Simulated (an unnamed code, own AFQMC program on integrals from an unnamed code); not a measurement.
**ScCH3ClOF (singlet): AFQMC on the coupled-cluster ladder, def2-SVP**

Aim: compute ScCH3ClOF (singlet) with auxiliary-field quantum Monte Carlo on the same integrals as coupled cluster, and set the energies side by side.

The runs use the unnamed code, Gaussian basis, and an in-house AFQMC program on its integrals; all values are calculated; def2-SVP, frozen cores.

To be run: PBE (unrestricted); CCSD(T) on RHF; CCSD(T) on RHF; r2SCAN (unrestricted); PBE0 (unrestricted); CCSD(T) on RHF; B3LYP (unrestricted); PBE (unrestricted); r2SCAN (unrestricted); PBE0 (unrestricted); B3LYP (unrestricted); wB97M-V (unrestricted); wB97M-V (unrestricted); B2PLYP (unrestricted); B2PLYP (unrestricted); Phaseless AFQMC, CISD trial on RHF; UHF.

18 further runs of the same task are left out: 3 that didn't finish, 15 set aside as unsound or not needed. Runs told in other sessions of the task aren't counted.

## 1. What is computed

The geometry is a PBE0/def2-SVP stationary point (not a proven minimum).

8 atoms, charge 0, spin multiplicity 1.

Atoms are counted from 1 here; the program's logs count them from 0.

Bond lengths: C1–O2 1.385 Å, C1–H6 1.104 Å, C1–H7 1.104 Å, C1–H8 1.104 Å, O2–Sc3 1.829 Å, Sc3–F4 1.820 Å, Sc3–Cl5 2.310 Å. Angles: O2–C1–H6 111.0°, O2–C1–H7 111.0°, O2–C1–H8 111.4°, H6–C1–H7 107.5°, H6–C1–H8 107.9°, H7–C1–H8 107.9°, C1–O2–Sc3 176.4°, O2–Sc3–F4 117.4°, O2–Sc3–Cl5 121.8°, F4–Sc3–Cl5 120.7°.

## 2. PBE (unrestricted)

in.yaml reads:

```yaml
crystal:
  periodic: [false, false, false]
  atoms:
    - {symbol: C, position_ang: [-0.737696, -0.716086, 1.074334]}
    - {symbol: O, position_ang: [-0.051296, -0.038415, 0.080751]}
    - {symbol: Sc, position_ang: [0.858089, 0.759777, -1.290467]}
    - {symbol: F, position_ang: [1.287566, -0.273677, -2.726115]}
    - {symbol: Cl, position_ang: [1.448800, 2.992016, -1.223707]}
    - {symbol: H, position_ang: [-1.731132, -0.265334, 1.246930]}
    - {symbol: H, position_ang: [-0.186251, -0.681049, 2.030668]}
    - {symbol: H, position_ang: [-0.888080, -1.777242, 0.807605]}
basis:
  gaussian: {orbitals: def2-SVP}
magnetization: {spin_polarized: true, initial_magnetization: 0}
hamiltonian: {xc: {name: PBE}}
output: {orbitals: {seedname: orbitals}}
```

Started as:

```bash
dft run in.yaml --threads 1 --pin off --events-out ev --progress --plain --max-ram 8192MiB --backend cpu
```

Log:

```text
Functional definition: PBE
  name "PBE"
  cite "Perdew, Burke & Ernzerhof, Phys. Rev. Lett. 77, 3865 (1996) doi:10.1103/PhysRevLett.77.3865"
  parent pbe
  parameter kappa = 0.804
  parameter beta = 0.06672455060314922
  exchange = pbe_x(kappa = kappa, mu = beta*pi^2/3)
  correlation = pbe_c(beta = beta)
1200 factors; their error is unknown
mean field evaluation 1: about -39040.4402 eV, gradient 5.0e1 eV
mean field evaluation 2: about -38755.2604 eV, gradient 2.7e2 eV
mean field evaluation 4: about -39048.6899 eV, gradient 1.9e1 eV
mean field evaluation 8: about -39050.2991 eV, gradient 2.1e-1 eV
mean field evaluation 16: about -39050.2590 eV, gradient 2.1e-4 eV
mean field -39050.25896159 eV, -1435.0705476224 hartree, gradient 3.6e-5 eV, S^2 0.000000; 0 other end points of the search recorded, 0 dependent functions left out
reference -39050.25906127 eV, -1435.0705512853 hartree; 32, 32 occupied and 74, 74 virtual orbitals, 1200 factors
Total energy: -39050.25906127 eV, -1435.0705512853 hartree
```

It took 4 s on 1 thread of AMD EPYC 7R13 (Zen 3), shared host; peak memory 0.74 GiB.

From the report: ⟨S²⟩ of the determinant 0.000 (pure singlet: 0.00).

## 3. CCSD(T) on RHF

Changes to in.yaml since step 2:

```diff
@@ -13,4 +13,3 @@
   gaussian: {orbitals: def2-SVP}
-magnetization: {spin_polarized: true, initial_magnetization: 0}
-hamiltonian: {xc: {name: PBE}}
-output: {orbitals: {seedname: orbitals}}
+magnetization: {spin_polarized: false}
+correlation: {method: ccsd_t, electrons: outside_noble_gas, hamiltonian_folder: ham}
```

Started as:

```bash
dft run in.yaml --threads 1 --pin off --events-out ev --progress --plain --max-ram 24576MiB --backend cuda --devices 0, --max-vram 18GiB
```

Log, cut to the lines that bear on the results:

```text
Functional definition: HF
  name "HF"
  cite "Fock, Z. Phys. 61, 126 (1930) doi:10.1007/BF01340294"
  parent pbe
[...]
1063 factors; integrals over basis functions are off by at most 1.2e-3 eV
[...]
mean field -38994.23692342 eV, -1433.0117756925 hartree, gradient 2.7e-6 eV, S^2 0.000000; 0 other end points of the search recorded, 0 dependent functions left out
17 core orbitals not correlated: weight in the atoms' cores, before any rotation towards them, 0.909 or more for the frozen orbitals, at most 0.084 for the correlated occupied ones
reference -38994.23692342 eV, -1433.0117756925 hartree; 15, 15 occupied and 74, 74 virtual orbitals, 1063 factors
second order -19.39032575 eV of doubles, -0.00000000 eV of singles
cycle   1  -19.52690358 eV  change   -1.4e-1 eV  update   1.3e-1
[...]
cycle   9  -20.16348093 eV  change   -2.3e-5 eV  update   3.6e-5
perturbative correction -0.49862532 eV, -0.0183241424 hartree
Total energy: -39014.89902967 eV, -1433.7710940919 hartree
```

Run time: 4.4 s. Hardware: 1 × NVIDIA H100 80GB HBM3 with 1 thread of AMD EPYC 7R13 (Zen 3), shared host; peak host memory 0.75 GiB.

From the report: correlation -20.6621 eV; T1 0.017; largest double amplitude 0.03.

This run also writes the integrals to the folder ham.

## 4. CCSD(T) on RHF

Changes to in.yaml since step 3:

```diff
@@ -12,4 +12,4 @@
 basis:
-  gaussian: {orbitals: def2-SVP}
+  gaussian: {orbitals: def2-TZVPP}
 magnetization: {spin_polarized: false}
-correlation: {method: ccsd_t, electrons: outside_noble_gas, hamiltonian_folder: ham}
+correlation: {method: ccsd_t, electrons: outside_noble_gas}
```

Same command.

Log, cut to the lines that bear on the results:

```text
Functional definition: HF
  name "HF"
  cite "Fock, Z. Phys. 61, 126 (1930) doi:10.1007/BF01340294"
  parent pbe
[...]
1517 factors; integrals over basis functions are off by at most 1.1e-3 eV
[...]
mean field -39008.36602077 eV, -1433.5310104430 hartree, gradient 4.5e-6 eV, S^2 0.000000; 0 other end points of the search recorded, 0 dependent functions left out
17 core orbitals not correlated: weight in the atoms' cores, before any rotation towards them, 0.868 or more for the frozen orbitals, at most 0.125 for the correlated occupied ones
reference -39008.36602077 eV, -1433.5310104430 hartree; 15, 15 occupied and 209, 209 virtual orbitals, 1517 factors
second order -25.40476406 eV of doubles, -0.00000000 eV of singles
cycle   1  -25.30904698 eV  change    9.6e-2 eV  update   1.3e-1
[...]
cycle   9  -26.04300315 eV  change   -2.5e-5 eV  update   3.4e-5
perturbative correction -1.01017564 eV, -0.0371232702 hartree
Total energy: -39035.41919956 eV, -1434.5251964265 hartree
```

Run time: 3.7 s. Hardware: 1 × NVIDIA H100 80GB HBM3 with 1 thread of AMD EPYC 7R13 (Zen 3), shared host; peak host memory 0.78 GiB.

From the report: correlation -27.0532 eV; T1 0.015; largest double amplitude 0.02.

## 5. r2SCAN (unrestricted)

Changes to in.yaml since step 4:

```diff
@@ -12,4 +12,4 @@
 basis:
-  gaussian: {orbitals: def2-TZVPP}
-magnetization: {spin_polarized: false}
-correlation: {method: ccsd_t, electrons: outside_noble_gas}
+  gaussian: {orbitals: def2-SVP}
+magnetization: {spin_polarized: true, initial_magnetization: 0}
+hamiltonian: {xc: {name: r2SCAN}}
```

Started as:

```bash
dft run in.yaml --threads 1 --pin off --events-out ev --progress --plain --max-ram 8192MiB --backend cpu
```

Log:

```text
Functional definition: r2SCAN
  name "r2SCAN"
  cite "Furness, Kaplan, Ning, Perdew & Sun, J. Phys. Chem. Lett. 11, 8208 (2020) doi:10.1021/acs.jpclett.0c02405"
  cite "Furness, Kaplan, Ning, Perdew & Sun, J. Phys. Chem. Lett. 11, 9248 (2020) doi:10.1021/acs.jpclett.0c03077"
  parent r2scan
  parameter k0 = 0.174
  parameter k1 = 0.065
  parameter a1 = 4.9479
  exchange = r2scan_x(k0 = k0, k1 = k1, a1 = a1)
  correlation = r2scan_c
1200 factors; their error is unknown
mean field evaluation 1: about -39054.5424 eV, gradient 4.7e1 eV
mean field evaluation 2: about -38800.7870 eV, gradient 2.5e2 eV
mean field evaluation 4: about -39062.6940 eV, gradient 1.1e1 eV
mean field evaluation 8: about -39063.3569 eV, gradient 9.2e-2 eV
mean field evaluation 16: about -39063.3190 eV, gradient 8.5e-5 eV
mean field -39063.31896828 eV, -1435.5504940156 hartree, gradient 8.5e-5 eV, S^2 0.000000; 0 other end points of the search recorded, 0 dependent functions left out
reference -39063.31903868 eV, -1435.5504966029 hartree; 32, 32 occupied and 74, 74 virtual orbitals, 1200 factors
Total energy: -39063.31903868 eV, -1435.5504966029 hartree
```

Wall time 9 s (1 thread of AMD EPYC 7R13 (Zen 3), shared host); peak memory 0.74 GiB.

From the report: ⟨S²⟩ of the determinant 0.000 (pure singlet: 0.00).

## 6. PBE0 (unrestricted)

Changes to in.yaml since step 5:

```diff
@@ -14,2 +14,3 @@
 magnetization: {spin_polarized: true, initial_magnetization: 0}
-hamiltonian: {xc: {name: r2SCAN}}
+hamiltonian: {xc: {name: PBE0}}
+output: {orbitals: {seedname: orbitals}}
```

The command is unchanged.

Log:

```text
Functional definition: PBE0
  name "PBE0"
  cite "Adamo & Barone, J. Chem. Phys. 110, 6158 (1999) doi:10.1063/1.478522"
  cite "Perdew, Burke & Ernzerhof, Phys. Rev. Lett. 77, 3865 (1996) doi:10.1103/PhysRevLett.77.3865"
  parent pbe
  parameter a = 0.25
  parameter kappa = 0.804
  parameter beta = 0.06672455060314922
  exchange = (1 - a)*pbe_x(kappa = kappa, mu = beta*pi^2/3) + a*exact_x
  correlation = pbe_c(beta = beta)
1063 factors; integrals over basis functions are off by at most 1.2e-3 eV
mean field evaluation 1: about -39044.0408 eV, gradient 4.5e1 eV
mean field evaluation 2: about -38902.6954 eV, gradient 2.0e2 eV
mean field evaluation 4: about -39051.8272 eV, gradient 7.2e0 eV
mean field evaluation 8: about -39052.2107 eV, gradient 8.2e-1 eV
mean field evaluation 16: about -39052.2143 eV, gradient 1.3e-4 eV
mean field -39052.21428705 eV, -1435.1424045076 hartree, gradient 3.9e-5 eV, S^2 0.000000; 0 other end points of the search recorded, 0 dependent functions left out
reference -39052.21436523 eV, -1435.1424073805 hartree; 32, 32 occupied and 74, 74 virtual orbitals, 1063 factors
Total energy: -39052.21436523 eV, -1435.1424073805 hartree
```

Wall time 6.5 s (1 thread of AMD EPYC 7R13 (Zen 3), shared host); peak memory 0.74 GiB.

From the report: ⟨S²⟩ of the determinant 0.000 (pure singlet: 0.00).

## 7. CCSD(T) on RHF

Changes to in.yaml since step 6:

```diff
@@ -12,5 +12,4 @@
 basis:
-  gaussian: {orbitals: def2-SVP}
-magnetization: {spin_polarized: true, initial_magnetization: 0}
-hamiltonian: {xc: {name: PBE0}}
-output: {orbitals: {seedname: orbitals}}
+  gaussian: {orbitals: "def2-QZVPP.json"}
+magnetization: {spin_polarized: false}
+correlation: {method: ccsd_t, electrons: outside_noble_gas}
```

Started as:

```bash
dft run in.yaml --threads 1 --pin off --events-out ev --progress --plain --max-ram 24576MiB --backend cuda --devices 0, --max-vram 18GiB
```

Log, cut to the lines that bear on the results:

```text
Functional definition: HF
  name "HF"
  cite "Fock, Z. Phys. 61, 126 (1930) doi:10.1007/BF01340294"
  parent pbe
[...]
2629 factors; integrals over basis functions are off by at most 9.1e-4 eV
[...]
mean field -39009.35972452 eV, -1433.5675283825 hartree, gradient 4.5e-6 eV, S^2 0.000000; 0 other end points of the search recorded, 0 dependent functions left out
17 core orbitals not correlated: weight in the atoms' cores, before any rotation towards them, 0.866 or more for the frozen orbitals, at most 0.126 for the correlated occupied ones
reference -39009.35972452 eV, -1433.5675283825 hartree; 15, 15 occupied and 392, 392 virtual orbitals, 2629 factors
second order -27.49804953 eV of doubles, -0.00000000 eV of singles
cycle   1  -27.17551713 eV  change    3.2e-1 eV  update   1.3e-1
[...]
cycle   9  -27.92532976 eV  change   -2.3e-5 eV  update   3.3e-5
perturbative correction -1.15685230 eV, -0.0425135378 hartree
Total energy: -39038.44190658 eV, -1434.6362788604 hartree
```

Run time: 15 s. Hardware: 1 × NVIDIA H100 80GB HBM3 with 1 thread of AMD EPYC 7R13 (Zen 3), shared host; peak host memory 2 GiB.

From the report: correlation -29.0822 eV; T1 0.014; largest double amplitude 0.02.

## 8. B3LYP (unrestricted)

Changes to in.yaml since step 7:

```diff
@@ -12,4 +12,4 @@
 basis:
-  gaussian: {orbitals: "def2-QZVPP.json"}
-magnetization: {spin_polarized: false}
-correlation: {method: ccsd_t, electrons: outside_noble_gas}
+  gaussian: {orbitals: def2-SVP}
+magnetization: {spin_polarized: true, initial_magnetization: 0}
+hamiltonian: {xc: {name: B3LYP}}
```

Started as:

```bash
dft run in.yaml --threads 1 --pin off --events-out ev --progress --plain --max-ram 8192MiB --backend cpu
```

Log, cut to the lines that bear on the results:

```text
Functional definition: B3LYP
  name "B3LYP"
  cite "Stephens, Devlin, Chabalowski & Frisch, J. Phys. Chem. 98, 11623 (1994) doi:10.1021/j100096a001"
  cite "Becke, Phys. Rev. A 38, 3098 (1988) doi:10.1103/PhysRevA.38.3098"
  cite "Lee, Yang & Parr, Phys. Rev. B 37, 785 (1988) doi:10.1103/PhysRevB.37.785"
  cite "Vosko, Wilk & Nusair, Can. J. Phys. 58, 1200 (1980) doi:10.1139/p80-159"
[...]
1063 factors; integrals over basis functions are off by at most 1.2e-3 eV
[...]
mean field -39068.45409653 eV, -1435.7392064983 hartree, gradient 3.2e-5 eV, S^2 0.000000; 0 other end points of the search recorded, 0 dependent functions left out
reference -39068.45444625 eV, -1435.7392193501 hartree; 32, 32 occupied and 74, 74 virtual orbitals, 1063 factors
Total energy: -39068.45444625 eV, -1435.7392193501 hartree
```

Wall time 6 s (1 thread of AMD EPYC 7R13 (Zen 3), shared host); peak memory 0.74 GiB.

From the report: ⟨S²⟩ of the determinant 0.000 (pure singlet: 0.00).

## 9. PBE (unrestricted)

Changes to in.yaml since step 8:

```diff
@@ -12,4 +12,5 @@
 basis:
-  gaussian: {orbitals: def2-SVP}
+  gaussian: {orbitals: def2-TZVP}
 magnetization: {spin_polarized: true, initial_magnetization: 0}
-hamiltonian: {xc: {name: B3LYP}}
+hamiltonian: {xc: {name: PBE}}
+output: {orbitals: {seedname: orbitals}}
```

Started as:

```bash
dft run in.yaml --threads 1 --pin off --events-out ev --progress --plain --max-ram 24576MiB --backend cuda --devices 0, --max-vram 18GiB
```

Log:

```text
Functional definition: PBE
  name "PBE"
  cite "Perdew, Burke & Ernzerhof, Phys. Rev. Lett. 77, 3865 (1996) doi:10.1103/PhysRevLett.77.3865"
  parent pbe
  parameter kappa = 0.804
  parameter beta = 0.06672455060314922
  exchange = pbe_x(kappa = kappa, mu = beta*pi^2/3)
  correlation = pbe_c(beta = beta)
1323 factors; their error is unknown
mean field evaluation 1: about -39052.4717 eV, gradient 5.7e1 eV
mean field evaluation 2: about -38845.7598 eV, gradient 2.3e2 eV
mean field evaluation 4: about -39062.7289 eV, gradient 1.9e1 eV
mean field evaluation 8: about -39064.3359 eV, gradient 2.7e-1 eV
mean field evaluation 16: about -39064.2898 eV, gradient 2.8e-3 eV
mean field -39064.28979119 eV, -1435.5861710995 hartree, gradient 1.7e-5 eV, S^2 0.000000; 0 other end points of the search recorded, 0 dependent functions left out
reference -39064.28985682 eV, -1435.5861735116 hartree; 32, 32 occupied and 161, 161 virtual orbitals, 1323 factors
Total energy: -39064.28985682 eV, -1435.5861735116 hartree
```

Run time: 3.4 s. Hardware: 1 × NVIDIA H100 80GB HBM3 with 1 thread of AMD EPYC 7R13 (Zen 3), shared host; peak host memory 0.81 GiB.

From the report: ⟨S²⟩ of the determinant 0.000 (pure singlet: 0.00).

## 10. r2SCAN (unrestricted)

Changes to in.yaml since step 9:

```diff
@@ -14,3 +14,2 @@
 magnetization: {spin_polarized: true, initial_magnetization: 0}
-hamiltonian: {xc: {name: PBE}}
-output: {orbitals: {seedname: orbitals}}
+hamiltonian: {xc: {name: r2SCAN}}
```

Launched as before.

Log:

```text
Functional definition: r2SCAN
  name "r2SCAN"
  cite "Furness, Kaplan, Ning, Perdew & Sun, J. Phys. Chem. Lett. 11, 8208 (2020) doi:10.1021/acs.jpclett.0c02405"
  cite "Furness, Kaplan, Ning, Perdew & Sun, J. Phys. Chem. Lett. 11, 9248 (2020) doi:10.1021/acs.jpclett.0c03077"
  parent r2scan
  parameter k0 = 0.174
  parameter k1 = 0.065
  parameter a1 = 4.9479
  exchange = r2scan_x(k0 = k0, k1 = k1, a1 = a1)
  correlation = r2scan_c
1323 factors; their error is unknown
mean field evaluation 1: about -39066.7556 eV, gradient 5.4e1 eV
mean field evaluation 2: about -38871.6318 eV, gradient 2.3e2 eV
mean field evaluation 4: about -39076.3203 eV, gradient 1.4e1 eV
mean field evaluation 8: about -39077.1987 eV, gradient 1.4e-1 eV
mean field evaluation 16: about -39077.1536 eV, gradient 2.2e-3 eV
mean field -39077.15357944 eV, -1436.0589065986 hartree, gradient 9.2e-6 eV, S^2 0.000000; 0 other end points of the search recorded, 0 dependent functions left out
reference -39077.15360465 eV, -1436.0589075249 hartree; 32, 32 occupied and 161, 161 virtual orbitals, 1323 factors
Total energy: -39077.15360465 eV, -1436.0589075249 hartree
```

It took 5.5 s on 1 × NVIDIA H100 80GB HBM3 with 1 thread of AMD EPYC 7R13 (Zen 3), shared host; peak host memory 0.88 GiB.

From the report: ⟨S²⟩ of the determinant 0.000 (pure singlet: 0.00).

## 11. PBE0 (unrestricted)

Changes to in.yaml since step 10:

```diff
@@ -14,2 +14,3 @@
 magnetization: {spin_polarized: true, initial_magnetization: 0}
-hamiltonian: {xc: {name: r2SCAN}}
+hamiltonian: {xc: {name: PBE0}}
+output: {orbitals: {seedname: orbitals}}
```

Same command.

Log:

```text
Functional definition: PBE0
  name "PBE0"
  cite "Adamo & Barone, J. Chem. Phys. 110, 6158 (1999) doi:10.1063/1.478522"
  cite "Perdew, Burke & Ernzerhof, Phys. Rev. Lett. 77, 3865 (1996) doi:10.1103/PhysRevLett.77.3865"
  parent pbe
  parameter a = 0.25
  parameter kappa = 0.804
  parameter beta = 0.06672455060314922
  exchange = (1 - a)*pbe_x(kappa = kappa, mu = beta*pi^2/3) + a*exact_x
  correlation = pbe_c(beta = beta)
1440 factors; their error is unknown
mean field evaluation 1: about -39056.9168 eV, gradient 5.0e1 eV
mean field evaluation 2: about -38951.7709 eV, gradient 1.8e2 eV
mean field evaluation 4: about -39065.6779 eV, gradient 8.8e0 eV
mean field evaluation 8: about -39065.9633 eV, gradient 5.7e-2 eV
mean field evaluation 16: about -39066.1059 eV, gradient 4.2e-5 eV
mean field -39066.10589441 eV, -1435.6529116618 hartree, gradient 4.2e-5 eV, S^2 0.000000; 0 other end points of the search recorded, 0 dependent functions left out
reference -39066.10594194 eV, -1435.6529134087 hartree; 32, 32 occupied and 161, 161 virtual orbitals, 1440 factors
Total energy: -39066.10594194 eV, -1435.6529134087 hartree
```

Wall time 4.5 s (1 × NVIDIA H100 80GB HBM3 with 1 thread of AMD EPYC 7R13 (Zen 3), shared host); peak host memory 0.81 GiB.

From the report: ⟨S²⟩ of the determinant 0.000 (pure singlet: 0.00).

## 12. B3LYP (unrestricted)

Changes to in.yaml since step 11:

```diff
@@ -14,3 +14,2 @@
 magnetization: {spin_polarized: true, initial_magnetization: 0}
-hamiltonian: {xc: {name: PBE0}}
-output: {orbitals: {seedname: orbitals}}
+hamiltonian: {xc: {name: B3LYP}}
```

Launched as before.

Log, cut to the lines that bear on the results:

```text
Functional definition: B3LYP
  name "B3LYP"
  cite "Stephens, Devlin, Chabalowski & Frisch, J. Phys. Chem. 98, 11623 (1994) doi:10.1021/j100096a001"
  cite "Becke, Phys. Rev. A 38, 3098 (1988) doi:10.1103/PhysRevA.38.3098"
  cite "Lee, Yang & Parr, Phys. Rev. B 37, 785 (1988) doi:10.1103/PhysRevB.37.785"
  cite "Vosko, Wilk & Nusair, Can. J. Phys. 58, 1200 (1980) doi:10.1139/p80-159"
[...]
1435 factors; their error is unknown
[...]
mean field -39082.58429066 eV, -1436.2584815545 hartree, gradient 1.5e-5 eV, S^2 0.000000; 0 other end points of the search recorded, 0 dependent functions left out
reference -39082.58460964 eV, -1436.2584932769 hartree; 32, 32 occupied and 161, 161 virtual orbitals, 1435 factors
Total energy: -39082.58460964 eV, -1436.2584932769 hartree
```

It took 5.5 s on 1 × NVIDIA H100 80GB HBM3 with 1 thread of AMD EPYC 7R13 (Zen 3), shared host; peak host memory 0.82 GiB.

From the report: ⟨S²⟩ of the determinant 0.000 (pure singlet: 0.00).

## 13. wB97M-V (unrestricted)

Changes to in.yaml since step 12:

```diff
@@ -12,4 +12,5 @@
 basis:
-  gaussian: {orbitals: def2-TZVP}
+  gaussian: {orbitals: def2-SVP}
 magnetization: {spin_polarized: true, initial_magnetization: 0}
-hamiltonian: {xc: {name: B3LYP}}
+hamiltonian: {xc: {name: wB97M-V}}
+output: {orbitals: {seedname: orbitals}}
```

Started as:

```bash
dft run in.yaml --threads 1 --pin off --events-out ev --progress --plain --max-ram 8192MiB --backend cpu
```

Log, cut to the lines that bear on the results:

```text
Functional definition: wB97M-V
  name "wB97M-V"
  cite "Mardirossian & Head-Gordon, J. Chem. Phys. 144, 214110 (2016) doi:10.1063/1.4952647"
  cite "Becke, J. Chem. Phys. 107, 8554 (1997) doi:10.1063/1.475007"
  cite "Vydrov & Van Voorhis, J. Chem. Phys. 133, 244103 (2010) doi:10.1063/1.3521275"
  # Of w^i u^j: cxij and so on, Table III.
[...]
  gx(w, u) = 1 - cx + cx01*u + cx10*w
  gss(w, u) = css00 + css04*u^4 + css10*w + css20*w^2 + css43*w^4*u^3
  gos(w, u) = cos00 + cos10*w + (cos20 + cos21*u)*w^2 + (cos60 + cos61*u)*w^6
[...]
      + integral(e_c_pw_mod_opposite_spin*gos(b97_w_opposite, b97_u_opposite)) + vv10(b, c)
1063 factors; integrals over basis functions are off by at most 1.2e-3 eV
233 factors; integrals over basis functions are off by at most 1.3e-5 eV
[...]
mean field -39063.78284319 eV, -1435.5675411044 hartree, gradient 8.6e-5 eV, S^2 0.000000; 0 other end points of the search recorded, 0 dependent functions left out
reference -39063.78295983 eV, -1435.5675453907 hartree; 32, 32 occupied and 74, 74 virtual orbitals, 1063 factors
Total energy: -39063.78295983 eV, -1435.5675453907 hartree
```

It took 24 s on 1 thread of AMD EPYC 7R13 (Zen 3), shared host; peak memory 0.74 GiB.

From the report: ⟨S²⟩ of the determinant 0.000 (pure singlet: 0.00).

(Continued in part 2 of 2.)
